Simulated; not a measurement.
# TiO2 (P4_2/mnm): SCF with some post-processing from a Python script

A script is to give an SCF with some post-processing; the system is TiO2 (P4_2/mnm).

All numbers are computed with the Python package of the program. Level of theory: DFT PBE, plane waves, PAW.

**What was measured.**

From “Shallow Valence Band of Rutile GeO2 and P-type Doping”, 2020, arxiv:2011.08928, for a bulk crystal of TiO2 at 1.6 K: band gap 3.03 eV (direct).

The results are compared with them further down.

### 1 The structure

The structure is tetragonal, space group P4_2/mnm (No. 136). Conventional cell: a = 4.592 Å, b = 4.592 Å, c = 2.957 Å, α = 90.00°, β = 90.00°, γ = 90.00°. Ti (site symmetry mmm) is surrounded by 6 O at 1.95 to 1.98 Å. Around O (site symmetry m2m) lie 3 Ti at 1.95 to 1.98 Å.

tio2.vasp, read by the script:

```text
TiO2
1.0
   4.59220000    0.00000000    0.00000000
   0.00000000    4.59220000    0.00000000
   0.00000000    0.00000000    2.95740000
Ti O
2 4
Direct
   0.00000000    0.00000000    0.00000000
   0.50000000    0.50000000    0.50000000
   0.30496000    0.30496000    0.00000000
   0.19504000    0.80496000    0.50000000
   0.69504000    0.69504000    0.00000000
   0.80496000    0.19504000    0.50000000
```

### 2 The script

Input file tio2.py:

```python
# -*- coding: utf-8 -*-
"""Bonding analysis of TiO2."""

from collections import Counter
from pathlib import Path

import dft as az
from ase.io import read
import numpy as np
from pymatgen.core import Structure

FUNCTIONAL = "pbe"
K_DENSITY = 3.3

atoms = read("tio2.vasp", format="vasp")
structure = az.Crystal.from_ase(atoms)

job = (
    structure.calculation()
    .functional(FUNCTIONAL)
    .kpoints(density=K_DENSITY)
    .occupations(az.OccupationsMethod.FIXED)
    .density()
    .potential()
    .output_files(volumetric_format=["xsf", "npy"])
    .band_table()
    .density_of_states(energy_step=0.05, method="smearing", broadening_width=0.2, projected=True)
)
def show(event):
    row = event["data"]
    if event["event"] == "scf_iter" and row.get("harris_foulkes_ev") is not None:
        print(f"  iteration {row['iter']:3d}  Harris-Foulkes {row['harris_foulkes_ev']:.5f} eV  residual {row['dr2_ev']:.2e}")


done = job.session().plan().execute(on_event=show)
data = done.report

n_atoms = len(data["lattice"]["sites"])
print("F =", round(data["free_energy_ev"], 4), "eV for", n_atoms, "atoms")
print("E(sigma -> 0) =", round(data["energy_sigma0_ev"], 4), "eV, TS =", round(data["entropy_ts_ev"], 5), "eV")
print("closed by", data["closed_by"], "after", data["n_iterations"], "iterations")

folder = Path(done.write_results("volumes"))
print(sorted(path.name for path in folder.iterdir()))
head = (folder / "rho.xsf").read_text().split("BEGIN_BLOCK")[0]
print(head)

final = Structure(done.lattice.cell_ang, [s.symbol for s in done.lattice.sites], [s.position_frac for s in done.lattice.sites])
# shortest distances, periodic images included
for index, site in enumerate(final):
    near = final.get_neighbors(site, 4.5)
    edge = 1.15 * min(n.nn_distance for n in near)
    shell = Counter((round(n.nn_distance, 2), n.specie.symbol) for n in near if n.nn_distance < edge)
    print(f"{index:2d} {site.specie.symbol:2s}", ", ".join(f"{count} {symbol} at {d:.2f}" for (d, symbol), count in sorted(shell.items())))

# the band energy is the weighted sum of filled levels
eps, occ = np.array(data["eigenvalues_ev"]), np.array(data["occupations"])
wk = np.tile(data["kweights"], len(eps) // len(data["kweights"]))
print(f"sum of w f eps = {wk @ (eps * occ).sum(axis=1):.4f} eV, reported band energy {data['components']['e_band']:.4f} eV")

# first and second moments of the projected d states
dos = done.density_of_states()
energy = np.asarray(dos.energies_ev) - dos.fermi_ev
window = (energy > -12) & (energy < 3)
for index, site in enumerate(done.projected_density_of_states().sites):
    for shell in site.shells:
        if shell.l == 2:
            g = sum(np.sum(part.g_bin_mean_per_ev, axis=0) for part in shell.curves)[window]
            if g.sum() > 1e-6:
                centre = (g * energy[window]).sum() / g.sum()
                width = np.sqrt((g * (energy[window] - centre) ** 2).sum() / g.sum())
                print(f"site {index} {site.species} {shell.label}: centre {centre:.3f} eV, rms width {width:.3f} eV")
```

### 3 What the engine is handed

The engine receives this input:

```yaml
crystal:
  lattice:
    - [4.5922, 0.0, 0.0]
    - [0.0, 4.5922, 0.0]
    - [0.0, 0.0, 2.9574]
  atoms:
    - { symbol: Ti, position: [0.0, 0.0, 0.0] }
    - { symbol: Ti, position: [0.5, 0.5, 0.5] }
    - { symbol: O, position: [0.30496, 0.30496, 0.0] }
    - { symbol: O, position: [0.19504, 0.80496, 0.5] }
    - { symbol: O, position: [0.69504, 0.69504, 0.0] }
    - { symbol: O, position: [0.80496, 0.19504, 0.5] }
kpoints:
  mp_grid:
    kspacing: 0.30303030303030304
hamiltonian:
  xc: pbe
scf:
  occupations:
    method: fixed
output:
  write_density: true
  write_potential: true
  volumetric_format: [xsf, npy]
  dos:
    de: 0.05
    method:
      smearing:
        sigma: 0.2
    projected: true
  eigenvalues: true
```

### 4 The run

Started as:

```sh
python tio2.py
```

The program printed:

```text
DeckWarning: basis.ecutwfc = 420 eV, auto-derived from the records' recommended cutoffs: set by Ti (normal level)
  iteration   1  Harris-Foulkes -7277.27795 eV  residual 1.70e-03
  iteration   2  Harris-Foulkes -7277.27867 eV  residual 5.04e-04
  iteration   3  Harris-Foulkes -7277.27893 eV  residual 1.51e-04
  iteration   4  Harris-Foulkes -7277.27907 eV  residual 6.66e-06
  iteration   5  Harris-Foulkes -7277.27908 eV  residual 5.23e-07
  iteration   6  Harris-Foulkes -7277.27908 eV  residual 8.55e-08
F = -7277.2791 eV for 6 atoms
E(sigma -> 0) = -7277.2791 eV, TS = 0.0 eV
closed by deck_thresholds after 6 iterations
['dos.tsv', 'fields.json', 'pdos.tsv', 'rho.npy', 'rho.xsf', 'rho_z.tsv', 'v_es.npy', 'v_es.xsf', 'v_tot.npy', 'v_tot.xsf', 'v_z.tsv']
CRYSTAL
PRIMVEC
    4.592200    0.000000    0.000000
    0.000000    4.592200    0.000000
    0.000000    0.000000    2.957400
PRIMCOORD
    6    1
   22    0.000000    0.000000    0.000000
   22    2.296100    2.296100    1.478700
    8    1.400437    1.400437    0.000000
    8    0.895663    3.696537    1.478700
    8    3.191763    3.191763    0.000000
    8    3.696537    0.895663    1.478700

 0 Ti 4 O at 1.95, 2 O at 1.98
 1 Ti 4 O at 1.95, 2 O at 1.98
 2 O  2 Ti at 1.95, 1 Ti at 1.98
 3 O  2 Ti at 1.95, 1 Ti at 1.98
 4 O  2 Ti at 1.95, 1 Ti at 1.98
 5 O  2 Ti at 1.95, 1 Ti at 1.98
sum of w f eps = -390.2228 eV, reported band energy -390.2228 eV
site 0 Ti 3D: centre -0.049 eV, rms width 3.123 eV
site 1 Ti 3D: centre -0.049 eV, rms width 3.123 eV
```

(Warnings from the package without file and line.)

Wall time 3.8 s (1 thread of Arm Neoverse V1, shared host); peak memory 0.45 GiB.

Lines on the test bed's own set-up are left out of the output.

A comment line of the script is reworded here; the code is as run.

### 5 What the engine kept of the run

From the engine's report, whether the script printed it or not:

```csv
item,value
SCF cycles in all,6
k-points solved,30
plane waves,1217
bands,30
valence electrons,48
free energy (eV),-7277.27908
Fermi level (eV),9.148
"lowest empty less highest filled level on the mesh, by band count (eV)",1.898
```

### 6 Density of states

From dos.tsv among the run's results, states per cell in windows of 2 eV from the Fermi level (on a coarse mesh the curve is spiky, and it ends where the bands solved end):

```csv
from,to,states
-10,-8,0.00
-8,-6,0.00
-6,-4,7.32
-4,-2,9.15
-2,0,7.51
0,2,0.30
2,4,11.21
4,6,0.50
```

### 7 Density on the grid

Density in a lattice plane of the grid's cell (edges 4.59 and 4.59 Å, at 0.000 of the third edge), which holds Ti and O. It is the smooth density of the valence electrons, not physical close to the nuclei.

Ten even steps from ' ' (0.04 e/Å³) to '@' (10.01 e/Å³):
```
@@%%**--..                              ..--**%%
**++--..                                  ..--++
::....                          ......      ....
                            ..::----::..        
                            ::==++**==--..      
                          ..::++####**--..      
                          ..::==****++--..      
                            ..::----::..        
                              ........          
                                                
            ........                            
          ..::----::..                          
        ..--++****==::..                        
        ..--**####++::..                        
        ..--==**++==::                          
          ..::----::..                          
::....      ......                          ....
**++--..                                  ..--++
@@%%**--..                              ..--**%%
@@@@##--..                              ..--##@@
```
Columns run along the first of these edges and rows up along the second, over one cell in 24 and 20 even steps from the bottom left corner. Atoms in the plane (fractional): Ti at (0.00, 0.00), O at (0.30, 0.30), O at (0.70, 0.70).

### 8 Results

| quantity | value |
| --- | --- |
| free energy | -7277.2791 eV (-1212.8798 eV/atom) |
| gap on the mesh | 1.90 eV |

On the mesh the gap is 1.90 eV; the true edges may lie between its points. A measured gap of TiO2 is 3.03 eV (direct; 1.6 K; quoted in “Shallow Valence Band of Rutile GeO2 and P-type Doping”, 2020, arxiv:2011.08928); the calculated 1.90 eV misses it by -37.4 %. 3 values of this kind are on record in papers (3.02 to 3.05 eV); this one was drawn at random among those near their median. Semilocal functionals underestimate gaps, which is the main cause of such a shortfall; excitons and temperature, left out, lower measured gaps and so can't explain it. Caveats:
- No spin polarisation was allowed.
- Along an axis with an odd division the mesh misses the point at one half; a gap read on a finite mesh is an upper bound on this functional's gap.
- Projections exist only for the shells that the potentials hold, some of them semicore, and samples at single energies can miss narrow peaks.
- The crystal has a gap of about 1.90 eV on the mesh; any density of states at or just above the Fermi level is the tail of the broadening.
- Densities and potentials on the grid are those of the valence electrons, and inside the cores they hang on the potentials used.
- Gaps and levels are Kohn-Sham values on a finite set of k-points.
- The computed bands are complete only to about 3.5 eV above the Fermi level; beyond that the density of states is undercounted.
- A band centre counts only the states inside the window taken.
